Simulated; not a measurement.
# SnO: response to strain

SnO is deformed so: equal xx and yy strain of +3 %. What stress and forces result, by LAPW, PAW and all-electron datasets made for the crystal?

Computed with an electronic-structure code (DFT PBEsol, scalar-relativistic, unless a step's input says otherwise).

**Experimental background.**

The phase meant is tetragonal SnO (α-PbO type, P4/nmm). In ¹¹⁹Sn Mössbauer spectra of a reference powder, the major doublet has a quadrupole splitting of 1.38 ± 0.01 mm/s, stable from 20 to 300 K, and an isomer shift relative to BaSnO₃ that rises on cooling to 2.85 ± 0.01 mm/s at 20 K [1].

Resistivity of polycrystalline powder places the insulator–metal transition near 6 GPa, or near 5 GPa in the same paper's phase diagram [5]; earlier infrared and x-ray work quoted there gives about 5 GPa at room temperature, without structural change [5]. The superconducting onset is 1.3 K at 5.8 GPa and 1.7 K at 7.9 GPa, where zero resistivity is reached at 0.8 K [5]. By the criterion of a 10% resistivity drop, Tc peaks at 1.4 K at 9.3 GPa and falls to about 0.4 K at 16.2 GPa [5].

Tauc plots give an indirect gap of 0.68 eV from photoconductance of an ALD-grown transistor channel containing minority SnO₂, and a direct gap of 2.9 eV from absorption of an ALD film [6]. The exponent printed for the direct plot is that of an indirect gap, but the result lies near the usual direct gap of about 2.7 eV.

Unintentionally doped (001) MBE films have in-plane Seebeck coefficients at room temperature of 480 ± 45 and 523 ± 7 μV/K on YSZ(001), and 616 ± 26 μV/K for a textured film on Al₂O₃(0001), at Hall hole densities of 2.5, 3.8 and 4.8 × 10¹⁸ cm⁻³ respectively [2]. This rise with hole density is the reverse of simple single-band behaviour, so the films do not form a plain doping series.

A sputtered film annealed in air shows Raman peaks at 112.1 and 211 cm⁻¹, assigned to A1g and B1g respectively [4]; the positions are as usual, but the accepted labels are the reverse.

In mixed-valence films under copper oxide, the fitted Sn²⁺ 4d5/2 and 4d3/2 levels lie at 25.6 and 26.7 eV [4]. A calculation without spin-orbit coupling gives a single 4d level, to be compared with their weighted mean, about 0.4 eV deeper than 4d5/2.

Least secure are two XPS features of a mixed SnO₂/SnO powder: an O 1s component at 530.1 eV, which overlaps strongly with that of SnO₂, and a valence-band shoulder near 2.8 eV, attributed to Sn 5s-derived states of SnO by comparison with a summed spectrum [3].

Sources

[1] "Debye Temperature Evaluation for Secondary Battery Cathode of α-SnxFe1−xOOH Nanoparticles Derived from the 57Fe- and 119Sn-Mössbauer Spectra" (2024, doi:10.3390/ijms25052488)
[2] "Plasma-assisted molecular beam epitaxy of SnO(001) films: Metastability, hole transport properties, Seebeck coefficient, and effective hole mass" (2020, arXiv:2007.13448)
[3] "Structural and electronic phase evolution of Tin dioxide" (2016, arXiv:1606.08137)
[4] "Low Temperature Processed Complementary Metal Oxide Semiconductor (CMOS) Device by Oxidation Effect from Capping Layer" (2015, doi:10.1038/srep09617)
[5] "Superconductivity in SnO: a Nonmagnetic Analog to Fe-based Superconductors?" (2010, arXiv:1009.3787)
[6] "Defect density of states of tin oxide and copper oxide p-type thin-film transistors" (2024, arXiv:2412.09533)

This is context; the session makes no direct comparison.

### Step 1. Starting point

The structure is tetragonal, space group P4/nmm (No. 129). Conventional cell: a = 3.802 Å, b = 3.802 Å, c = 4.836 Å, α = 90.00°, β = 90.00°, γ = 90.00°. Sn (site symmetry 4mm) has 4 O at 2.22 Å as nearest neighbours. Around O (site symmetry -4m2) lie 4 Sn at 2.22 Å.

As a file:

```
CELL_PARAMETERS angstrom
3.80200 0.00000 0.00000
0.00000 3.80200 0.00000
0.00000 0.00000 4.83600
ATOMIC_POSITIONS crystal
Sn 0.00000 0.50000 0.23850
Sn 0.50000 0.00000 0.76150
O 0.00000 0.00000 0.00000
O 0.50000 0.50000 0.00000
```

Atoms are numbered in the order of the input: Sn1, Sn2, O3, O4.

### Step 2. The deformed structure

Space group P4/nmm before, P4/nmm after.

### Step 3. All-electron LAPW

input.yaml

```yaml
crystal:
  lattice:
    - [3.91606, 0.0, 0.0]
    - [0.0, 3.91606, 0.0]
    - [0.0, 0.0, 4.836]
  atoms:
    - { symbol: Sn, position: [0.0, 0.5, 0.2385] }
    - { symbol: Sn, position: [0.5, 0.0, 0.7615] }
    - { symbol: O, position: [0.0, 0.0, 0.0] }
    - { symbol: O, position: [0.5, 0.5, 0.0] }
kpoints:
  mp_grid: { grid: [8, 8, 6] }
  band_path:
    path:
      - [0.0, 0.0, 0.0]
      - [0.0, 0.5, 0.0]
      - [0.5, 0.5, 0.0]
      - [0.0, 0.0, 0.0]
      - [0.0, 0.0, 0.5]
      - [0.0, 0.5, 0.5]
      - [0.5, 0.5, 0.5]
      - [0.0, 0.0, 0.5]
      - [0.0, 0.5, 0.0]
    npoints: 5
scf:
  occupations: { method: fermi_dirac, width: 0.01 }
hamiltonian:
  xc: pbesol
  pseudopotentials: { kind: all_electron, lapw: { basis_error: 0.001 } }
output:
  forces: true
  stress: true
  eigenvalues: true
```

On the command line:

```bash
$ dft run input.yaml --threads 1 --pin off --max-ram 6144MiB --backend cpu --events-out ev --progress --plain --runs-dir out
```

What it wrote (excerpt; [...] marks lines left out):

```text
LAPW: plane waves up to 9.296 Å⁻¹, error target 1.0e-3 eV per atom; small_component_spin mean_spin; O in spheres of 1.009 Å, 8 of its electrons in bands, Dirac shells []; Sn in spheres of 1.263 Å, 22 of its electrons in bands, Dirac shells []
[...]
Pseudopotentials: kind: all_electron
Pseudopotential: Sn, LAPW, valence charge 22, Koelling and Harmon's equation, gaussian nucleus
Pseudopotential: O, LAPW, valence charge 8, Koelling and Harmon's equation, gaussian nucleus
Functional definition: PBEsol
[...]
Crystal: 4 atoms, lattice volume = 74.163 Å³
Basis set: ecut = 329.25238774876306 eV, 995 PW (Γ), exchange–correlation at level 2
Bands: 36, of which v1, the nominal top of the filled ones, is band 30 counted from 1 (29 counted from 0)
Symmetry: 16 space group operations
Space group: P4/nmm (ITA 129), of the structure as read, at distance tolerance 4.2e-5 Å
k-points: 60 of 384
[...]
SCF iter   1: F=—  HF=-340117.235211 eV  |F-HF|=—  |Δ(HF+E_count)|=         —  Δρ=8.15e-2  dr2=7.35e0  ethr=1.22e-2  ⟨swp⟩=2.0  Hψ=13924  notcnv=0
[...]
the basis was enlarged: its passes take 563.9 KiB over the memory plan, 1 of 1 planned eigensolver slots
[...]
SCF iter   9: F=-340113.735303 eV  HF=-340113.735304 eV  |F-HF|=3.32e-8  |Δ(HF+E_count)|=   4.17e-8  Δρ=4.46e-6  dr2=2.68e-8  ethr=7.74e-10  ⟨swp⟩=2.2  Hψ=6133  notcnv=0
[...]
NSCF: frozen V_eff on 41 k-points
SCF converged after 9 iterations
Free energy (F): -340113.735303 eV
[...]
E sigma→0 (E₀):  -340113.735303 eV
Fermi energy:    11.058058 eV
[...]
--- Forces (eV/Å), atoms counted from 1 ---
  atom   1  Sn     0.00000000     0.00000000    -0.55524755
  atom   2  Sn     0.00000000     0.00000000     0.55524755
  atom   3  O     -0.00000000     0.00000000    -0.00000000
  atom   4  O     -0.00000000     0.00000000    -0.00000000
[...]
--- Stress (GPa, compression-positive) ---
       -6.315190       0.000000       0.000000
        0.000000      -6.315190       0.000000
        0.000000       0.000000      -3.541581
  P = ⅓ Tr σ = -5.3907 GPa (-53.907 kbar)
--- Band table (eV; the first three rows and the last of 60) ---
[...]
```

Run time: 50 s. Hardware: 1 thread of Arm Neoverse V2, shared host; peak memory 0.61 GiB.

Result: pressure -5.39 GPa; gap 0.32 eV, indirect from M–Γ to M; largest force 0.555 eV/Å.

### Step 4. Frozen-core PAW

input.yaml

```yaml
crystal:
  lattice:
    - [3.91606, 0.0, 0.0]
    - [0.0, 3.91606, 0.0]
    - [0.0, 0.0, 4.836]
  atoms:
    - { symbol: Sn, position: [0.0, 0.5, 0.2385] }
    - { symbol: Sn, position: [0.5, 0.0, 0.7615] }
    - { symbol: O, position: [0.0, 0.0, 0.0] }
    - { symbol: O, position: [0.5, 0.5, 0.0] }
kpoints:
  mp_grid: { grid: [8, 8, 6] }
scf:
  occupations: { method: fermi_dirac, width: 0.01 }
hamiltonian:
  xc: pbesol
  pseudopotentials: { kind: paw }
output:
  forces: true
  stress: true
  eigenvalues: true
  efg: { contact_densities: true }
```

On the command line:

```bash
$ dft run input.yaml --threads 1 --pin off --max-ram 6144MiB --backend cpu --events-out ev --progress --plain --runs-dir out
```

What it wrote:

```text
Sn: output.efg is read without spin–orbit coupling, which moves field gradients at and beside such atoms by some per cent and up to a factor of two; PAW files take it under magnetization.noncollinear and magnetization.spin_orbit
Engine: dft
Pseudopotentials: kind: paw
Pseudopotential: Sn, paw, valence charge 14, recommended cutoff 420 eV (normal)
Pseudopotential: O, paw, valence charge 6, recommended cutoff 420 eV (normal)
[... 1 set-up line as earlier in the session ...]
  exchange = pbesol_x
  correlation = pbesol_c
Crystal: 4 atoms, lattice volume = 74.163 Å³
Basis set: ecut = 420 eV, 1473 PW (Γ), exchange–correlation on 54×54×72 points (8 copies of the dense FFT grid, shifted against one another)
Bands: 24, of which v1, the nominal top of the filled ones, is band 20 counted from 1 (19 counted from 0)
[... 2 set-up lines as earlier in the session ...]
k-points: 60 of 384
Non-local potential: Sn, projectors of the file, l = 0: 2, l = 1: 2, l = 2: 2, l = 3: 2
Non-local potential: O, projectors of the file, l = 0: 2, l = 1: 2, l = 2: 1
PAW form: soft (Blöchl's): semilocal exchange-correlation on the pseudo side does not see the compensation charge
PAW frozen core: Sn, regenerated for the run's functional, and the local potential with it (the file was generated under x = pbe(κ = 0.804, μ = 0.2195149727645171), c = pbe(β = 0.06672455060314922))
PAW frozen core: O, regenerated for the run's functional, and the local potential with it (the file was generated under x = pbe(κ = 0.804, μ = 0.2195149727645171), c = pbe(β = 0.06672455060314922))
PAW one-centre angular grid: Sn, 590 points (default); XC on 64 Gauss nodes
PAW one-centre angular grid: O, 110 points (default); XC on 64 Gauss nodes
Initial density: superposition of atomic densities (neutral atoms: chi_scale 0, normalization atom), corrected by the library's trained network
Initial wavefunctions: pseudopotential atomic-orbital guess
Functional: x = pbesol(κ = 0.804, μ = 0.12345679012345678), c = pbesol(β = 0.046)
SCF iter   1: F=—  HF=-13021.359630 eV  |F-HF|=—  |Δ(HF+E_count)|=         —  Δρ=1.37e-2  dr2=1.23e-1  ethr=1.77e-3  ⟨swp⟩=6.2  Hψ=6838  notcnv=0
preconditioner: auto → Resta (q_TF=auto, 2.462 Å⁻¹)  ε∞=3.4  [insulator: Δε(μ)=0.225 eV  Ē_g=17.631 eV  σ=0.010 eV  W_gap=1.00  n_scr=18 (ndim 8)  ℏωp=27.3 eV  f_vac=0.021  D(μ)=0.00/eV (n_scr^D=0)  ε∞_Penn≈3.4]
SCF iter   2: F=—  HF=-13021.336018 eV  |F-HF|=—  |Δ(HF+E_count)|=   2.36e-2  Δρ=5.43e-3  dr2=1.99e-2  ethr=3.07e-4  ⟨swp⟩=2.1  Hψ=2648  notcnv=0
SCF iter   3: F=—  HF=-13021.331783 eV  |F-HF|=—  |Δ(HF+E_count)|=   4.24e-3  Δρ=1.01e-3  dr2=7.18e-4  ethr=4.98e-5  ⟨swp⟩=2.0  Hψ=2106  notcnv=0
SCF iter   4: F=—  HF=-13021.331773 eV  |F-HF|=—  |Δ(HF+E_count)|=   9.75e-6  Δρ=2.55e-4  dr2=4.66e-5  ethr=1.80e-6  ⟨swp⟩=2.0  Hψ=2880  notcnv=0
SCF iter   5: F=—  HF=-13021.331786 eV  |F-HF|=—  |Δ(HF+E_count)|=   1.27e-5  Δρ=7.24e-5  dr2=4.85e-6  ethr=1.16e-7  ⟨swp⟩=3.0  Hψ=2640  notcnv=0
SCF iter   6: F=—  HF=-13021.331785 eV  |F-HF|=—  |Δ(HF+E_count)|=   5.36e-7  Δρ=2.01e-5  dr2=4.36e-7  ethr=1.21e-8  ⟨swp⟩=2.0  Hψ=2520  notcnv=0
SCF iter   7: F=-13021.331785 eV  HF=-13021.331785 eV  |F-HF|=4.84e-9  |Δ(HF+E_count)|=   2.40e-7  Δρ=4.80e-6  dr2=2.49e-8  ethr=2.50e-10  ⟨swp⟩=6.2  Hψ=6191  notcnv=0
SCF 1 converged in 7 iterations: F = -13021.331785 eV  dr2 = 2.49e-8
SCF converged after 7 iterations
Free energy (F): -13021.331785 eV
Harris-Foulkes:  -13021.331785 eV  (|F-HF|=4.84e-9)
Internal energy: -13021.331785 eV  (E = F + TS)
E sigma→0 (E₀):  -13021.331785 eV
Fermi energy:    8.883618 eV
--- Per-component energies (eV) ---
  E_band       = -216.144052
  E_kinetic    = 719.198697
  E_local      = -2731.896796  (includes V_loc(G=0)·N_el)
  E_nonlocal   = 35.764075
  E_hartree    = 1459.275313
  E_xc         = -903.190121
  E_vxc        = -379.293739  (∫ρ·V_xc dr)
  E_paw        = -8433.471740  (= ΣΔE_a)
  E_vpaw       = -778.474614  (= ΣTr[D̂ρ^β])
  E_aug_tail   = 0.004724  (compensation charges beyond the density's cutoff)
  E_ewald      = -3167.656193
  E_core_change = 0.640255  (= ΣΔE_core)
  E_smearing   = -0.000000  (= −TS)
  E_closure    = 0.000000  (closes the sum)
  Σ components = -13021.331785   (vs F -13021.331785, Δ=0.00e0)
--- Forces (eV/Å), atoms counted from 1 ---
  atom   1  Sn     0.00000000     0.00000000    -0.55183722
  atom   2  Sn     0.00000000     0.00000000     0.55183722
  atom   3  O      0.00000000     0.00000000     0.00000000
  atom   4  O      0.00000000     0.00000000    -0.00000000
  max |Σ_I F_I| component: 5.55e-17 eV/Å
--- Stress (GPa, compression-positive) ---
       -6.283658       0.000000       0.000000
        0.000000      -6.283658       0.000000
        0.000000       0.000000      -3.524825
  P = ⅓ Tr σ = -5.3640 GPa (-53.640 kbar)
--- PAW observables at the nuclei: V_zz in 10²¹ V/m², potentials from the cell's mean, atoms counted from 1 ---
  atom   1  Sn V_zz =   -14.948081   η = 0.0000   by run symmetry: allowed
            electrostatic potential = -8171.900352 V   contact ρ = 1234642.988278 e/Å³
  atom   2  Sn V_zz =   -14.948081   η = 0.0000   by run symmetry: allowed
            electrostatic potential = -8171.900352 V   contact ρ = 1234642.988278 e/Å³
  atom   3  O  V_zz =    -0.540460   η = 0.0000   by run symmetry: allowed
            electrostatic potential = -624.231258 V   contact ρ = 2145.959004 e/Å³
  atom   4  O  V_zz =    -0.540460   η = 0.0000   by run symmetry: allowed
            electrostatic potential = -624.231258 V   contact ρ = 2145.959004 e/Å³
--- Band table (eV; the first three rows and the last of 60) ---
  k-point 0: bands = ["-12.7989", "-12.4649", "-12.4649", "-12.4563", "-12.4346", "-12.4220", "-12.3837", "-12.3774", "-12.3602", "-12.3602", "-10.5937", "-8.3230", "1.7458", "2.4130", "3.0791", "3.0791", "5.7825", "5.9807", "5.9807", "8.6994", "10.7419", "13.2745", "13.3986", "13.3986"]
  k-point 1: bands = ["-12.7951", "-12.4600", "-12.4596", "-12.4596", "-12.4317", "-12.4187", "-12.3866", "-12.3800", "-12.3663", "-12.3663", "-10.5848", "-8.3232", "1.0308", "3.1087", "3.1087", "3.3763", "5.7611", "5.9775", "5.9775", "8.5255", "10.4720", "12.7222", "12.7222", "13.1851"]
  k-point 2: bands = ["-12.7873", "-12.4676", "-12.4460", "-12.4460", "-12.4243", "-12.4100", "-12.3941", "-12.3875", "-12.3812", "-12.3812", "-10.5669", "-8.3236", "0.4039", "3.1699", "3.1699", "4.7021", "5.7206", "5.9691", "5.9691", "7.8136", "10.2920", "12.0142", "12.0142", "12.6073"]
  k-point 59: bands = ["-12.7043", "-12.7043", "-12.4364", "-12.4364", "-12.4136", "-12.4136", "-12.3889", "-12.3889", "-12.3621", "-12.3621", "-9.1219", "-9.1219", "0.3869", "0.3869", "3.7870", "3.7870", "6.2762", "6.2762", "6.6219", "6.6219", "11.3406", "11.3406", "12.8352", "12.8352"]
```

Wall time 6.3 s (1 thread of Arm Neoverse V2, shared host); peak memory 0.41 GiB.

Result: pressure -5.36 GPa; gap on the k mesh 0.32 eV; largest force 0.552 eV/Å; Vzz Sn1 -14.95 (η = 0.00), O3 -0.54 (η = 0.00) (10²¹ V/m²).

[end of part 1 of 2]
